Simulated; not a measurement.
# NdSbO4: what a guessed cell relaxes into

The task: take a trial cell of NdSbO4 to zero force and stress.

Program: an electronic-structure code. Level of theory: DFT PBE, scalar-relativistic, plane waves, PAW; 4f electrons in the core of a trivalent norm-conserving potential. These are calculated values, not measurements.

## 1. The starting structure

Symmetry: P4/mmm, No. 123, tetragonal system. The conventional cell has a = 3.788 Å, b = 3.788 Å, c = 6.300 Å, α = 90.00°, β = 90.00°, γ = 90.00°. Nd (site symmetry 4/mmm) has 8 O at 2.69 Å in its first shell of neighbours. Around Sb (site symmetry 4/mmm) lie 8 O at 2.27 Å. O (site symmetry 2mm) has 2 Sb at 2.27 Å and 2 Nd at 2.69 Å in its first shell of neighbours.

Structure file:

```xyz
6
Lattice="3.7878 0.0000 0.0000 0.0000 3.7878 0.0000 0.0000 0.0000 6.3004" Properties=species:S:1:pos:R:3 pbc="T T T"
Nd    0.0000    0.0000    0.0000
Sb    1.8939    1.8939    3.1502
O     1.8939    0.0000    4.3948
O     0.0000    1.8939    1.9056
O     1.8939    0.0000    1.9056
O     0.0000    1.8939    4.3948
```

A structure generator made this guess: species swapped into a database cell of TlBiF4 (P4/mmm, No. 123), with Nd on the Tl sites, Sb on the Bi sites and O on the F sites. Its size is a rough estimate.

## 2. A first look at the guess

input.yaml reads:

```yaml
crystal:
  lattice:
    - [3.78780126, 0.0, 0.0]
    - [0.0, 3.78780126, 0.0]
    - [0.0, 0.0, 6.30038321]
  atoms:
    - { symbol: Nd, position: [0.0, 0.0, 0.0] }
    - { symbol: Sb, position: [0.5, 0.5, 0.5] }
    - { symbol: O, position: [0.5, 0.0, 0.69755012] }
    - { symbol: O, position: [0.0, 0.5, 0.30244988] }
    - { symbol: O, position: [0.5, 0.0, 0.30244988] }
    - { symbol: O, position: [0.0, 0.5, 0.69755012] }
basis:
  ecutwfc: 660
kpoints:
  mp_grid: { grid: [4, 4, 4] }
hamiltonian:
  xc: pbe
  pseudopotentials:
    kind: paw
    paw: { Nd: "pseudopotentials/pbe/nc/lanthanide_3plus/Nd.nc.paw" }
scf:
  occupations: { method: gaussian, width: 0.1 }
  lower_state_search: "off"
output:
  forces: true
  stress: true
  eigenvalues: true
```

Launch:

```sh
dft run input.yaml --threads 1 --pin off --max-ram 2560MiB --backend cpu --events-out ev --progress --plain --runs-dir out
```

The log of the run, shortened:

```text
[...]
SCF converged after 10 iterations
Free energy (F): -9793.988616 eV
[...]
E sigma→0 (E₀):  -9793.987256 eV
Entropy (-TS):   -0.002720 eV (-0.453 meV/atom)
Fermi energy:    8.946814 eV
[...]
--- Forces (eV/Å), atoms counted from 1 ---
  atom   1  Nd     0.00000000     0.00000000     0.00000000
  atom   2  Sb     0.00000000    -0.00000000    -0.00000000
  atom   3  O      0.00000000     0.00000000     1.51627969
  atom   4  O     -0.00000000     0.00000000    -1.51627969
  atom   5  O     -0.00000000     0.00000000    -1.51627969
  atom   6  O      0.00000000     0.00000000     1.51627969
[...]
--- Stress (GPa, compression-positive) ---
       -9.526664       0.000000       0.000000
        0.000000      -9.526664       0.000000
        0.000000       0.000000     -32.403678
  P = ⅓ Tr σ = -17.1523 GPa (-171.523 kbar)
--- Band table (eV; the first three rows and the last of 18) ---
[...]
```

It took 7.9 s on 1 thread of Intel Xeon at 2.70GHz, shared host; peak memory 0.42 GiB.

The probe gives pressure -17.2 GPa, largest force 1.52 eV/Å, gap on this mesh none (metal). A cheap, loose relaxation comes first.

(Part 1 of 3 ends here.)
